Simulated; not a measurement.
# The first electron to leave W¹¹⁺

W¹¹⁺ stands in [Kr] 4d10 4f13 5s2 5p2. From which sub-shell is an electron easiest to take? Each removal is a run of its own. The parent's configuration is the lowest that an earlier search found at this level.

Program: a radial shooting solver on a logarithmic mesh, Libxc functionals. Level of theory: scalar-relativistic Kohn-Sham, LDA (Slater exchange, Perdew-Wang correlation), spin-polarised, spherical densities, finite nucleus; open shells are filled with parallel spins first. These are calculated values, not measurements, unless marked.

5 further runs of the same task are left out: 5 set aside as unsound or not needed.

### Step 1. Starting point

| Property | Result |
| --- | --- |
| element | tungsten (Z = 74) |
| charge | +11 |
| electrons | 63 |
| configuration | [Kr] 4d10 4f13 5s2 5p2 |
| nuclear rms radius | 5.3658 fm |

Outer shells as boxes (Hund's rule):

W¹¹⁺
```
[Kr] core
4d [↑↓][↑↓][↑↓][↑↓][↑↓]
4f [↑↓][↑↓][↑↓][↑↓][↑↓][↑↓][↑ ]
5s [↑↓]
5p [↑ ][↑ ][  ]
```

In the logs a row gives level, spin channel, occupation and eigenvalue; Etot, Ekin, Encl (electron-nucleus), Eh (Hartree) and Exc are energies, all in hartree; err is the last residual, it the number of iterations.

### Step 2. The parent, W¹¹⁺

From an earlier run at this level the parent has E = -16092.801316 hartree and these outer levels (eV):

```csv
level,occupation,energy (eV)
4d up,5,-435.86
4d down,5,-434.28
5s up,1,-259.85
5s down,1,-256.71
4f up,7,-228.73
4f down,6,-226.90
5p up,2,-217.30
5p down,0,-214.08
```

### Step 3. Remove 5p: [Kr] 4d10 4f13 5s2 5p1

Input:

```text
Z 74
configuration [Kr] 4d10 4f13 5s2 5p1
relativity scalar-relativistic
functional lda,pw
spin polarised
nucleus finite rms 5.3658 fm
c 137.035999084
```

Log:

```text
1s      1   1.0000       -2559.33044732
2s      1   1.0000        -448.74577654
2p      1   3.0000        -393.78261379
3s      1   1.0000        -109.70587319
3p      1   3.0000         -93.41938273
3d      1   5.0000         -74.62378709
4s      1   1.0000         -29.09300392
4p      1   3.0000         -23.72597589
4d      1   5.0000         -16.90838380
4f      1   7.0000          -9.28211515
5s      1   1.0000         -10.32392484
5p      1   1.0000          -8.72599560
1s      2   1.0000       -2559.32479244
2s      2   1.0000        -448.74121357
2p      2   3.0000        -393.77706043
3s      2   1.0000        -109.67823224
3p      2   3.0000         -93.39129095
3d      2   5.0000         -74.60108554
4s      2   1.0000         -29.04407412
4p      2   3.0000         -23.67745883
4d      2   5.0000         -16.85903111
4f      2   6.0000          -9.22792878
5s      2   1.0000         -10.25123650
5p      2   0.0000          -8.65264047
Etot -16084.450831031416
Ekin 17716.201491960535
Encl -39256.34855468423
Eh 5760.869077333242
Exc -305.17284564096565
err 2.409771246225088e-09
it 15
```

E − E(parent) = 227.23 eV.

### Step 4. Remove 4f: [Kr] 4d10 4f12 5s2 5p2

Input:

```text
Z 74
configuration [Kr] 4d10 4f12 5s2 5p2
relativity scalar-relativistic
functional lda,pw
spin polarised
nucleus finite rms 5.3658 fm
c 137.035999084
```

Log:

```text
1s      1   1.0000       -2559.67226021
2s      1   1.0000        -449.14970649
2p      1   3.0000        -394.17922750
3s      1   1.0000        -110.19060823
3p      1   3.0000         -93.90275235
3d      1   5.0000         -75.09951374
4s      1   1.0000         -29.52134472
4p      1   3.0000         -24.13771373
4d      1   5.0000         -17.30283415
4f      1   7.0000          -9.65812443
5s      1   1.0000         -10.50252663
5p      1   2.0000          -8.88029239
1s      2   1.0000       -2559.66063113
2s      2   1.0000        -449.14025673
2p      2   3.0000        -394.16776009
3s      2   1.0000        -110.13303715
3p      2   3.0000         -93.84425944
3d      2   5.0000         -75.05225462
4s      2   1.0000         -29.42041290
4p      2   3.0000         -24.03787768
4d      2   5.0000         -17.20173887
4f      2   5.0000          -9.54848839
5s      2   1.0000         -10.36345677
5p      2   0.0000          -8.74167823
Etot -16083.862272336175
Ekin 17716.21622068428
Encl -39232.248847846015
Eh 5736.713754394412
Exc -304.5433995688527
err 2.8195533931103354e-09
it 15
```

E − E(parent) = 243.24 eV.

### Step 5. Remove 5s: [Kr] 4d10 4f13 5s1 5p2

Input:

```text
Z 74
configuration [Kr] 4d10 4f13 5s1 5p2
relativity scalar-relativistic
functional lda,pw
spin polarised
nucleus finite rms 5.3658 fm
c 137.035999084
```

Log:

```text
1s      1   1.0000       -2559.39260618
2s      1   1.0000        -448.80440908
2p      1   3.0000        -393.84083604
3s      1   1.0000        -109.76488368
3p      1   3.0000         -93.47844037
3d      1   5.0000         -74.68294880
4s      1   1.0000         -29.15688124
4p      1   3.0000         -23.79069839
4d      1   5.0000         -16.97459089
4f      1   7.0000          -9.35052800
5s      1   1.0000         -10.40447932
5p      1   2.0000          -8.80273201
1s      2   1.0000       -2559.37314994
2s      2   1.0000        -448.79182036
2p      2   3.0000        -393.82605656
3s      2   1.0000        -109.72896060
3p      2   3.0000         -93.44162691
3d      2   5.0000         -74.65173984
4s      2   1.0000         -29.09227750
4p      2   3.0000         -23.72396140
4d      2   5.0000         -16.90169827
4f      2   6.0000          -9.26087572
5s      2   0.0000         -10.21796474
5p      2   0.0000          -8.61197722
Etot -16082.97974215776
Ekin 17714.04052292231
Encl -39249.329867649416
Eh 5757.510591414054
Exc -305.2009888447104
err 4.590197345621256e-09
it 15
```

E − E(parent) = 267.26 eV.

### Step 6. Remove 4d: [Kr] 4d9 4f13 5s2 5p2

Input:

```text
Z 74
configuration [Kr] 4d9 4f13 5s2 5p2
relativity scalar-relativistic
functional lda,pw
spin polarised
nucleus finite rms 5.3658 fm
c 137.035999084
```

Log:

```text
1s      1   1.0000       -2559.95624688
2s      1   1.0000        -449.40217069
2p      1   3.0000        -394.44019492
3s      1   1.0000        -110.25834632
3p      1   3.0000         -93.97313365
3d      1   5.0000         -75.19661077
4s      1   1.0000         -29.57064677
4p      1   3.0000         -24.18657566
4d      1   5.0000         -17.35078207
4f      1   7.0000          -9.68848728
5s      1   1.0000         -10.51418651
5p      1   2.0000          -8.88963888
1s      2   1.0000       -2559.94327752
2s      2   1.0000        -449.36755656
2p      2   3.0000        -394.40746643
3s      2   1.0000        -110.20960141
3p      2   3.0000         -93.92255617
3d      2   5.0000         -75.14592956
4s      2   1.0000         -29.46153007
4p      2   3.0000         -24.07851824
4d      2   4.0000         -17.24190991
4f      2   6.0000          -9.57827368
5s      2   1.0000         -10.38121632
5p      2   0.0000          -8.75686319
Etot -16076.21814171089
Ekin 17708.31515336378
Encl -39211.61300162549
Eh 5731.336453538424
Exc -304.2567469876029
err 3.6893715457441985e-09
it 15
```

E − E(parent) = 451.25 eV.

### Step 7. Summary of results

```csv
case,final configuration,Δ-SCF (eV),−ε of the level emptied (eV)
remove 5p,[Kr] 4d10 4f13 5s2 5p1,227.23,217.30
remove 4f,[Kr] 4d10 4f12 5s2 5p2,243.24,226.90
remove 5s,[Kr] 4d10 4f13 5s1 5p2,267.26,256.71
remove 4d,[Kr] 4d9 4f13 5s2 5p2,451.25,434.28
```

In words: Removal from 5p costs least (227.23 eV), ahead of 4f (243.24 eV). 5p is also the highest occupied level of the parent. NIST lists 232 eV (semi-empirical); its ground configuration differs from the one found lowest here for the ion. Open shells are spherical and high-spin; term and fine-structure splittings are not resolved. Spin-orbit splitting is averaged out at the scalar-relativistic level.

Run times: 5 timed runs behind this took 0.17 to 0.19 s of wall time each (median 0.18 s), on one thread (processor not recorded).
